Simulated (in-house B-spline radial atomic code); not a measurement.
# Md⁸⁷⁺: excited configurations

Wanted: excitation energies of Md⁸⁷⁺ as differences of total energies (ΔSCF).

Method: Dirac-Hartree-Fock, average of configuration, Fermi nucleus, basis-set limit. Code: in-house B-spline radial atomic code version 1.

## 1. Starting point

```
element       : mendelevium (Z = 101)
charge        : +87
electrons     : 14
configuration : [Ne] 3s2 3p2
Hamiltonian   : Dirac-Coulomb
nucleus       : Fermi, rms radius 5.892 fm
```

Outer shells as boxes (Hund's rule):

[Ne] 3s2 3p2
```
[Ne] core
3s [↑↓]
3p [↑ ][↑ ][  ]
```

The boxes draw the filling by Hund's rule, which heavy ions in jj coupling don't follow; these runs average over all states of the configuration.

Settings, as recorded:

```ini
Z = 101
electrons = 14.0
configuration = [Ne] 3s2 3p2
hamiltonian = dirac
method = hf
spin_polarised = False
nucleus = fermi
rms_radius = 5.892056891708521
mass_number = 258
atomic_mass = 258.098433634
speed_of_light = 137.035999084
```

This reference run was done before. Its total energy is -24834.981452 hartree, and its levels are (the highest eight at most):

```
orbital  occupation  energy (eV)  <r> (bohr)
  1s1/2           2    -155704.0     0.01180
  2s1/2           2     -37216.6     0.04811
  2p1/2           2     -36365.1     0.03840
  2p3/2           4     -30057.8     0.04953
  3s1/2           2     -14906.7      0.1196
  3p1/2    0.666667     -14622.8      0.1108
  3p3/2     1.33333     -12901.0      0.1275
```

## 2. Run with [He] 2s2 2p5 3s1 3p3 4d1

Settings: those of step 1 with these lines changed.

```diff
@@ -2,3 +2,3 @@
 electrons = 14.0
-configuration = [Ne] 3s2 3p2
+configuration = [He] 2s2 2p5 3s1 3p3 4d1
 hamiltonian = dirac
```

Results of the run (chosen fields of its result record, rounded):

```text
{
  "status": "converged",
  "scf [iteration, energy, orbital gradient]": [
    [1, -23803.7457832, 18.9],
    [2, -23853.8170753, 0.558],
    [3, -23853.8567832, 0.27],
    [4, -23853.8660736, 0.131],
    [5, -23853.8689073, 0.00417],
    [6, -23853.8689104, 1.72e-06],
    [7, -23853.8689104, 1.95e-08]
  ],
  "energy [hartree]": {"total": -23853.8689104, "kinetic": 33173.1128879, "nuclear": -58357.0055576, "coulomb": 1528.3939946, "exact_exchange": -198.370235257},
  "breit [hartree]": {"gaunt": 41.34008, "retardation": -3.517947, "frequency_dependence": -1.171613},
  "qed [hartree]": {"self_energy": 49.20836, "uehling": -14.54634, "wichmann_kroll": 0.851461},
  "recoil [hartree]": 0.03525192,
  "total_with_corrections [hartree]": -23781.6696645,
  "orbitals [hartree, bohr; first row names the columns]": [
    ["name", "occ", "eps", "<r>"],
    ["1s1/2", 2.0, -5742.5413, 0.011797],
    ["2s1/2", 2.0, -1378.8538, 0.047998],
    ["2p1/2", 1.6667, -1350.8448, 0.038212],
    ["2p3/2", 3.3333, -1117.2501, 0.049249],
    ["3s1/2", 1.0, -553.4415, 0.11887],
    ["3p1/2", 1.0, -542.35719, 0.11008],
    ["3p3/2", 2.0, -478.02602, 0.12675],
    ["4d3/2", 0.4, -256.89826, 0.22144],
    ["4d5/2", 0.6, -251.4501, 0.2274]
  ],
  "sum_r [bohr^k]": {"-1": 578.1051, "1": 1.054896, "2": 0.144988},
  "energy_minus_base [hartree]": 981.112542,
  "energy_minus_base_with_corrections [hartree]": 977.1338
}
```

Wall time 0.43 s (1 thread, shared host).

energy_minus_base is the energy less that of the reference run.

Radial density 4πr²n(r) and radial functions P(r) = rR(r):

```
r (bohr)      4πr²n    3s1/2    3p3/2    4d5/2
0.000970      36.16   0.7854   0.0174   0.0001
 0.00138      54.00   0.9448   0.0327   0.0002
 0.00197      77.90   1.1078   0.0615   0.0006
 0.00280      106.2   1.2447   0.1133   0.0015
 0.00398      134.8   1.3117   0.2048   0.0041
 0.00567      155.4   1.2374   0.3619   0.0109
 0.00807      157.9   0.9299   0.6140   0.0281
  0.0115      141.1   0.3075   0.9853   0.0701
  0.0164      123.7  -0.6134   1.4504   0.1671
  0.0233      132.2  -1.5629   1.8551   0.3679
  0.0332      153.1  -1.9655   1.8638   0.7346
  0.0472      130.2  -1.1124   1.0206   1.2480
  0.0672      71.37   1.0188  -0.7879   1.6402
  0.0956      48.21   2.9820  -2.6433   1.2604
   0.136      35.34   2.9676  -2.9867  -0.3503
   0.194      13.64   1.3767  -1.6519  -2.1518
   0.276      4.831   0.2625  -0.3998  -2.1169
   0.393     0.5514   0.0151  -0.0318  -0.7649
   0.559   0.006323   0.0002  -0.0005  -0.0838
   0.796  2.769e-06   0.0000   0.0000  -0.0018
```

On the record's full grid the radial density has clear maxima near r = 0.0068, 0.033 bohr.

X-ray form factor of the spherical density:

```
sinθ/λ (1/Å)  f (electrons)
           0         14.000
         0.1         13.989
         0.2         13.957
         0.3         13.905
         0.4         13.832
         0.6         13.629
         0.8         13.359
           1         13.032
         1.4         12.263
         1.8         11.422
         2.5          9.991
           4          7.594
           6          5.582
```

## 3. Configuration [He] 2s2 2p5 3s1 3p2 5f1 5g1

Settings: those of step 2 with these lines changed.

```diff
@@ -2,3 +2,3 @@
 electrons = 14.0
-configuration = [He] 2s2 2p5 3s1 3p3 4d1
+configuration = [He] 2s2 2p5 3s1 3p2 5f1 5g1
 hamiltonian = dirac
```

Results of the run:

```text
{
  "status": "converged",
  "scf [iteration, energy, orbital gradient]": [
    [1, -23363.0513619, 18.9],
    [2, -23413.9101521, 0.546],
    [3, -23413.9477654, 0.265],
    [4, -23413.9565944, 0.128],
    [5, -23413.9592985, 0.00394],
    [6, -23413.9593011, 2.43e-06],
    [7, -23413.9593011, 1.27e-08]
  ],
  "energy [hartree]": {"total": -23413.9593011, "kinetic": 32625.0748096, "nuclear": -57276.3707286, "coulomb": 1428.99116964, "exact_exchange": -191.654551794},
  "breit [hartree]": {"gaunt": 40.19987, "retardation": -3.325212, "frequency_dependence": -1.119652},
  "qed [hartree]": {"self_energy": 49.05372, "uehling": -14.5308, "wichmann_kroll": 0.8501749},
  "recoil [hartree]": 0.03544094,
  "total_with_corrections [hartree]": -23342.7957572,
  "orbitals [hartree, bohr; first row names the columns]": [
    ["name", "occ", "eps", "<r>"],
    ["1s1/2", 2.0, -5752.6582, 0.011795],
    ["2s1/2", 2.0, -1386.8057, 0.047951],
    ["2p1/2", 1.6667, -1359.1822, 0.038185],
    ["2p3/2", 3.3333, -1125.0357, 0.049203],
    ["3s1/2", 1.0, -558.0023, 0.11849],
    ["3p1/2", 0.66667, -547.68286, 0.10965],
    ["3p3/2", 1.3333, -482.86581, 0.12617],
    ["5f5/2", 0.42857, -159.15314, 0.34515],
    ["5f7/2", 0.57143, -157.93981, 0.3487],
    ["5g7/2", 0.44444, -157.24365, 0.30509],
    ["5g9/2", 0.55556, -156.56591, 0.30733]
  ],
  "sum_r [bohr^k]": {"-1": 567.4056, "1": 1.360469, "2": 0.3088027},
  "energy_minus_base [hartree]": 1421.02215,
  "energy_minus_base_with_corrections [hartree]": 1416.00771
}
```

Run time: 0.64 s. Hardware: 1 thread, shared host.

## 4. [Ne] 3s1 3p1 4p1 5g1

Settings: those of step 3 with these lines changed.

```diff
@@ -2,3 +2,3 @@
 electrons = 14.0
-configuration = [He] 2s2 2p5 3s1 3p2 5f1 5g1
+configuration = [Ne] 3s1 3p1 4p1 5g1
 hamiltonian = dirac
```

Results of the run:

```text
{
  "status": "converged",
  "scf [iteration, energy, orbital gradient]": [
    [1, -24163.979148, 149.0],
    [2, -24078.1890823, 40.7],
    [3, -24120.3829122, 14.2],
    [4, -24210.2976165, 3.54],
    [5, -24215.0121652, 1.64],
    [6, -24215.7633274, 1.07],
    [7, -24216.0923835, 0.471],
    [8, -24216.0982913, 0.2],
    [9, -24216.1016674, 0.00184],
    [10, -24216.1016718, 0.00077],
    [11, -24216.1016719, 0.000106],
    [12, -24216.1016719, 1.22e-05],
    [13, -24216.1016719, 6.82e-06],
    [14, -24216.1016719, 4.25e-06],
    [15, -24216.1016719, 6.84e-07]
  ],
  "energy [hartree]": {"total": -24216.1016719, "kinetic": 33653.2209863, "nuclear": -59227.1908621, "coulomb": 1574.07711469, "exact_exchange": -216.208910722},
  "breit [hartree]": {"gaunt": 43.45947, "retardation": -3.679081, "frequency_dependence": -1.29124},
  "qed [hartree]": {"self_energy": 49.38138, "uehling": -14.56989, "wichmann_kroll": 0.8534667},
  "recoil [hartree]": 0.03527945,
  "total_with_corrections [hartree]": -24141.9122861,
  "orbitals [hartree, bohr; first row names the columns]": [
    ["name", "occ", "eps", "<r>"],
    ["1s1/2", 2.0, -5734.9752, 0.011801],
    ["2s1/2", 2.0, -1377.3076, 0.048087],
    ["2p1/2", 2.0, -1346.9177, 0.038346],
    ["2p3/2", 4.0, -1114.3705, 0.049441],
    ["3s1/2", 1.0, -553.7287, 0.119],
    ["3p1/2", 0.33333, -505.87614, 0.10075],
    ["3p3/2", 0.66667, -444.91849, 0.11587],
    ["4p1/2", 0.33333, -326.23047, 0.22619],
    ["4p3/2", 0.66667, -297.53181, 0.25012],
    ["5g7/2", 0.44444, -156.65678, 0.30624],
    ["5g9/2", 0.55556, -155.98913, 0.30849]
  ],
  "sum_r [bohr^k]": {"-1": 586.721, "1": 1.173701, "2": 0.2199369},
  "energy_minus_base [hartree]": 618.879781,
  "energy_minus_base_with_corrections [hartree]": 616.891179
}
```

Run time: 0.82 s. Hardware: 1 thread, shared host.

## 5. The excitation energies

| net move | configuration | energy above the reference (eV) | with Breit, QED, recoil (eV) | largest <r> (bohr) |
| --- | --- | --- | --- | --- |
| 3p, 3s → 4p, 5g | [Ne] 3s1 3p1 4p1 5g1 | 16840.6 | 16786.5 | 0.308 |
| 2p, 3s → 3p, 4d | [He] 2s2 2p5 3s1 3p3 4d1 | 26697.4 | 26589.2 | 0.227 |
| 2p, 3s → 5f, 5g | [He] 2s2 2p5 3s1 3p2 5f1 5g1 | 38668.0 | 38531.5 | 0.349 |

**Reading.** At the bottom stands 3p, 3s → 4p, 5g (16840.6 eV), at the top 2p, 3s → 5f, 5g (38668.0 eV). 3 of them lie more than 2 % above the ionisation threshold that Koopmans' theorem gives (12901.0 eV), where such states can decay by emitting an electron. Two partly filled shells share a symmetry and can mix in the average, which may lower the energy, for: 3p, 3s → 4p, 5g; 2p, 3s → 3p, 4d; 2p, 3s → 5f, 5g. These are averages over configurations, without correlation, not spectroscopic levels.
